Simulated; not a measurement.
# CdS: what changed settings do, part 2 of 2

Aim: change settings of a sound input for CdS at random, sound and unsound, see how each run ends, and step back from each failure until it runs.

DFT PBE, scalar-relativistic, plane waves, PAW for the reference; the trials change it, as their inputs show. The steps go on from the part before.

These settings were drawn at random to show what each does; none of the numbers is a converged property of the crystal.

The input of step 2, to which the differences refer:

```yaml
crystal:
  lattice:
    - [0.0, 2.753244, 2.753244]
    - [2.753244, 0.0, 2.753244]
    - [2.753244, 2.753244, 0.0]
  atoms:
    - { symbol: Cd, position: [0.0, 0.0, 0.0] }
    - { symbol: S, position: [0.5, 0.5, 0.5] }
basis:
  ecutwfc: 420
kpoints:
  mp_grid: { grid: [4, 4, 4] }
hamiltonian:
  xc: pbe
scf:
  occupations: { method: gaussian, width: 0.1 }
output:
  forces: true
  stress: true
  eigenvalues: true
```

## 8. Trial 4

Contents of input.yaml:

```yaml
crystal:
  lattice:
    - [0.0, 2.9815763971, 2.9815763971]
    - [2.9815763971, 0.0, 2.9815763971]
    - [2.9815763971, 2.9815763971, 0.0]
  atoms:
    - { symbol: Cd, position: [0.0, 0.0, 0.0] }
    - { symbol: S, position: [0.5, 0.5, 0.5] }
basis:
  ecutwfc: 500
  ecutrho_ratio: 2
kpoints:
  mp_grid: { kspacing: 0.43 }
hamiltonian:
  xc: r2scan
scf:
  occupations: { method: gaussian, width: 0.1 }
  n_extra_bands: 2
  max_iter: 99
output:
  forces: true
  stress: true
  eigenvalues: true
```

The run is started by

```bash
$ dft run input.yaml --threads 1 --pin off --max-ram 1331MiB --backend cpu --events-out ev --progress --plain --runs-dir out
```

Log, shortened:

```text
Warning: basis.ecutrho_ratio = 2 (ecutrho = 1000 eV) is below the records' recommended 2000 eV
settings of this run that can trade accuracy for cost: basis.ecutrho_ratio < 4. Do not mix this run's numbers with those of runs without the same settings; the input reference describes each key
Warning: RAYON_NUM_THREADS=1 ignored (pool sized by the plan → 1); use --threads N
scf.n_extra_bands = 2 over 13 filled bands (N_el = 26.0): the run solves 15 bands
[...]
Pseudopotentials: kind: paw
Pseudopotential: Cd, paw, valence charge 20, recommended cutoff 500 eV (meta_gga), Cd.paw
Pseudopotential: S, paw, valence charge 6, recommended cutoff 500 eV (meta_gga), S.paw
Functional definition: r2SCAN
[...]
Crystal: 2 atoms, lattice volume = 53.011 Å³
Basis set: ecut = 500 eV, 1363 PW (Γ), exchange–correlation on 120×120×120 points (64 copies of the dense FFT grid, shifted against one another)
[...]
SCF converged after 7 iterations
Free energy (F): -9174.848911 eV
[...]
E sigma→0 (E₀):  -9174.848895 eV
Entropy (-TS):   -0.000032 eV (-0.016 meV/atom)
Fermi energy:    6.039951 eV
[...]
--- Forces (eV/Å), atoms counted from 1 ---
  atom   1  Cd     0.00000000     0.00000000    -0.00000000
  atom   2  S      0.00000000    -0.00000000     0.00000000
[...]
--- Stress (GPa, compression-positive) ---
      -11.808182       0.000000       0.000000
        0.000000     -11.808182      -0.000000
        0.000000      -0.000000     -11.808182
  P = ⅓ Tr σ = -11.8082 GPa (-118.082 kbar)
--- Band table (eV; the first three rows and the last of 10) ---
  k-point 0: bands = ["-98.5800", "-58.7453", "-58.7453", "-58.7453", "-6.0497", "-1.9545", "-1.9545", "-1.9545", "-1.9409", "-1.9409", "5.4389", "5.4389", "5.4389", "6.2258", "15.2570"]
[...]
settings of this run that can trade accuracy for cost: basis.ecutrho_ratio < 4. Do not mix this run's numbers with those of runs without the same settings; the input reference describes each key
```

Wall time 6.8 s (1 thread of an x86-64 CPU, shared host); peak memory 0.41 GiB.

The run converges in 7 SCF iterations on 10 irreducible k-points: pressure -11.81 GPa, gap between the k-points 0.43 eV. It warns that the density cutoff lies under the recommended one.

## 9. Trial 5

input.yaml, as its differences from that of step 2:

```diff
@@ -13,3 +13,3 @@
 hamiltonian:
-  xc: pbe
+  xc: rpbe
 scf:
```

The run is started by

```bash
$ dft run input.yaml --threads 1 --pin off --max-ram 1331MiB --backend cpu --events-out ev --progress --plain --runs-dir out
```

Log, shortened:

```text
[...]
SCF converged after 6 iterations
Free energy (F): -9169.164732 eV
[...]
E sigma→0 (E₀):  -9169.164508 eV
Entropy (-TS):   -0.000449 eV (-0.225 meV/atom)
Fermi energy:    9.699925 eV
[...]
--- Forces (eV/Å), atoms counted from 1 ---
  atom   1  Cd    -0.00000000     0.00000000    -0.00000000
  atom   2  S      0.00000000    -0.00000000    -0.00000000
[...]
--- Stress (GPa, compression-positive) ---
        2.494298       0.000000      -0.000000
        0.000000       2.494298      -0.000000
       -0.000000       0.000000       2.494298
  P = ⅓ Tr σ = 2.4943 GPa (24.943 kbar)
--- Band table (eV; the first three rows and the last of 8) ---
  k-point 0: bands = ["-92.1030", "-53.1812", "-53.1812", "-53.1812", "-3.1156", "1.8813", "1.8813", "1.8813", "1.8843", "1.8843", "8.8112", "8.8112", "8.8112", "10.4740", "18.7071", "18.7071", "18.7071"]
[...]
```

Wall time 1.9 s (1 thread of an x86-64 CPU, shared host); peak memory 0.29 GiB.

The run converges in 6 SCF iterations on 8 irreducible k-points: pressure 2.49 GPa, gap between the k-points 0.34 eV.

## 10. Trial 6

input.yaml, as its differences from that of step 2:

```diff
@@ -6,4 +6,6 @@
   atoms:
-    - { symbol: Cd, position: [0.0, 0.0, 0.0] }
-    - { symbol: S, position: [0.5, 0.5, 0.5] }
+    - { symbol: Cd, position: [0.82, 0.16, 0.795] }
+    - { symbol: S, position: [1.32, 0.66, 1.295] }
+  symmetry: { time_reversal: false }
+total_charge: 1
 basis:
```

The run is started by

```bash
$ dft run input.yaml --threads 1 --pin off --max-ram 1331MiB --backend cpu --events-out ev --progress --plain --runs-dir out
```

Log:

```text
Error: inconsistent input (crystal.symmetry.time_reversal, crystal.symmetry.detect): time_reversal: false is refused where crystal.symmetry.detect is not typed false — with detection left on, false cannot take time reversal from the run: detection, or the section that takes its place, decides whether it is kept; type detect: false (a key that needs symmetry detection or time reversal refuses this as the deck is read) to solve every point of the mesh, or of kpoints.list, by itself, or drop time_reversal
```

Wall time 0.05 s (1 thread, shared host); peak memory 0.05 GiB.

The program refuses the input.

## 11. Trial 6, with the structure set back

input.yaml, as its differences from that of step 10:

```diff
@@ -6,4 +6,4 @@
   atoms:
-    - { symbol: Cd, position: [0.82, 0.16, 0.795] }
-    - { symbol: S, position: [1.32, 0.66, 1.295] }
+    - { symbol: Cd, position: [0.0, 0.0, 0.0] }
+    - { symbol: S, position: [0.5, 0.5, 0.5] }
   symmetry: { time_reversal: false }
```

The run is started by

```bash
$ dft run input.yaml --threads 1 --pin off --max-ram 1331MiB --backend cpu --events-out ev --progress --plain --runs-dir out
```

Log:

```text
Error: inconsistent input (crystal.symmetry.time_reversal, crystal.symmetry.detect): time_reversal: false is refused where crystal.symmetry.detect is not typed false — with detection left on, false cannot take time reversal from the run: detection, or the section that takes its place, decides whether it is kept; type detect: false (a key that needs symmetry detection or time reversal refuses this as the deck is read) to solve every point of the mesh, or of kpoints.list, by itself, or drop time_reversal
```

It took 0.03 s on 1 thread, shared host; peak memory 0.05 GiB.

The program refuses the input.

## 12. Trial 6, with the symmetry keys set back

input.yaml, as its differences from that of step 11:

```diff
@@ -8,3 +8,2 @@
     - { symbol: S, position: [0.5, 0.5, 0.5] }
-  symmetry: { time_reversal: false }
 total_charge: 1
```

The run is started by

```bash
$ dft run input.yaml --threads 1 --pin off --max-ram 1331MiB --backend cpu --events-out ev --progress --plain --runs-dir out
```

Log, shortened:

```text
Warning: RAYON_NUM_THREADS=1 ignored (pool sized by the plan → 1); use --threads N
[...]
Pseudopotentials: kind: paw
Pseudopotential: Cd, paw, valence charge 20, recommended cutoff 420 eV (normal), Cd.paw
Pseudopotential: S, paw, valence charge 6, recommended cutoff 420 eV (normal), S.paw
Functional definition: PBE
[...]
Crystal: 2 atoms, lattice volume = 41.741 Å³
Basis set: ecut = 420 eV, 869 PW (Γ), exchange–correlation on 54×54×54 points (8 copies of the dense FFT grid, shifted against one another)
Bands: 17, of which v1, the nominal top of the filled ones, is band 13 counted from 1 (12 counted from 0)
Symmetry: 48 space group operations
Space group: Fm-3m (ITA 225), of the structure as read, at distance tolerance 3.5e-5 Å
k-points: 8 of 64
[...]
SCF iter   1: F=—  HF=-9172.387859 eV  |F-HF|=—  |Δ(HF+E_count)|=         —  Δρ=1.85e-1  dr2=1.56e1  ethr=1.77e-3  ⟨swp⟩=5.0  Hψ=657  notcnv=0
[...]
SCF iter   9: F=-9166.464227 eV  HF=-9166.464227 eV  |F-HF|=1.09e-10  |Δ(HF+E_count)|=   7.67e-8  Δρ=8.70e-7  dr2=2.58e-10  ethr=4.00e-10  ⟨swp⟩=5.0  Hψ=622  notcnv=0
[...]
SCF converged after 9 iterations
Free energy (F): -9166.464227 eV
[...]
E sigma→0 (E₀):  -9166.458609 eV
Entropy (-TS):   -0.011236 eV (-5.618 meV/atom)
Fermi energy:    8.461033 eV
[...]
--- Forces (eV/Å), atoms counted from 1 ---
  atom   1  Cd    -0.00000000    -0.00000000    -0.00000000
  atom   2  S      0.00000000     0.00000000    -0.00000000
[...]
--- Stress (GPa, compression-positive) ---
       -2.813581       0.000000       0.000000
       -0.000000      -2.813581      -0.000000
       -0.000000       0.000000      -2.813581
  P = ⅓ Tr σ = -2.8136 GPa (-28.136 kbar)
--- Band table (eV; the first three rows and the last of 8) ---
  k-point 0: bands = ["-92.0448", "-53.1194", "-53.1194", "-53.1194", "-3.7315", "2.0123", "2.0123", "2.0667", "2.0667", "2.0667", "8.1607", "8.1607", "8.1607", "10.3566", "18.7800", "18.7800", "18.7800"]
[...]
```

Run time: 2.5 s. Hardware: 1 thread of an x86-64 CPU, shared host; peak memory 0.3 GiB.

The run converges in 9 SCF iterations on 8 irreducible k-points: pressure -2.81 GPa (with the neutralising background of the charged cell), no gap on the mesh.

## 13. Results

The summary covers parts 1 to 2.

```
trial                                                                                                                                         keys drawn  first outcome                          set back  last run, energy against the reference (per atom)  its CPU time
    1                                                                                                            the wavefunction cutoff, the SCF limits      converged                              none                                           0.17 meV         1.4 s
    2  the band count, the structure, the charge, the wavefunction cutoff, the SCF limits, the k-points, the mixing, the occupations, the density cutoff        refused   the occupations, the band count                                                n/a         1.3 s
    3                                            the structure, the SCF limits, the k-points, the mixing, the search for lower states, the spin settings      converged                              none                                            262 meV         4.3 s
    4                                                                    the band count, the structure, the k-points, the density cutoff, the functional      converged                              none                                                n/a         5.5 s
    5                                                                                                                                     the functional      converged                              none                                                n/a         1.6 s
    6                                                                                                       the structure, the charge, the symmetry keys        refused  the structure, the symmetry keys                                                n/a         1.9 s
```

Of the 6 drawn inputs in this table 4 converged at once. Energies (at zero smearing) are compared only where functional, U, dispersion, potentials, charge, fields and number of atoms are the reference's. Settings here are deliberately varied, not converged.
